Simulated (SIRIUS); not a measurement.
**Si under changes of volume**

One of the cells (14.258 Å³/atom); the others are scaled copies at fixed shape and fractional positions:

```xyz
1
Lattice="-1.6377 1.6377 1.3291 1.6377 -1.6377 1.3291 1.6377 1.6377 -1.3291" Properties=species:S:1:pos:R:3 pbc="T T T"
Si    0.0000    0.0000    0.0000
```

This isn't the form of Si at room conditions, which is diamond.

| Item | Value |
| --- | --- |
| Program | SIRIUS 7.12.0 |
| Functional | PBEsol |
| Potentials or basis | PseudoDojo 0.4.1 PBEsol standard (scalar relativistic) |
| Cutoff | 490 eV |
| Density cutoff | 1959 eV |
| k mesh | 13 × 13 × 13 |
| Occupations | fermi-dirac, width 0.05 eV |
| Spin | no spin polarisation |

```tsv
volume (Å³/atom)	energy over the lowest point (meV/atom)	pressure (GPa)
13.140	?	?
13.420	10.80	5.4
13.699	3.34	3.1
14.258	0.00	-1.1
14.538	3.34	-2.7
14.818	9.31	-4.2
```

Question: What does the run at 13.140 Å³/atom give?

Answer: Energy over the lowest point 22.63 meV/atom; pressure 8.1 GPa.

Worked out: A Birch-Murnaghan fit of order 3 (a polynomial in V^(-2/3)) to the other rows has its minimum at 14.11 Å³/atom with B0 = V·E''(V) = 97 GPa and B' = 5.7 at fixed shape and positions, which overstates the stiffness. It gives 22.96 meV/atom at 13.140 Å³/atom, against the run's 22.63, and -dE/dV = 8.4 GPa, against 8.1.

Energies are extrapolated to zero smearing.

Cost: 6 timed runs behind this (PBEsol single point) took 6.7 to 7 s of wall time each (median 6.8 s), on one thread of AMD EPYC 9R45 (Zen 5). The hosts were shared, so the times are rough.
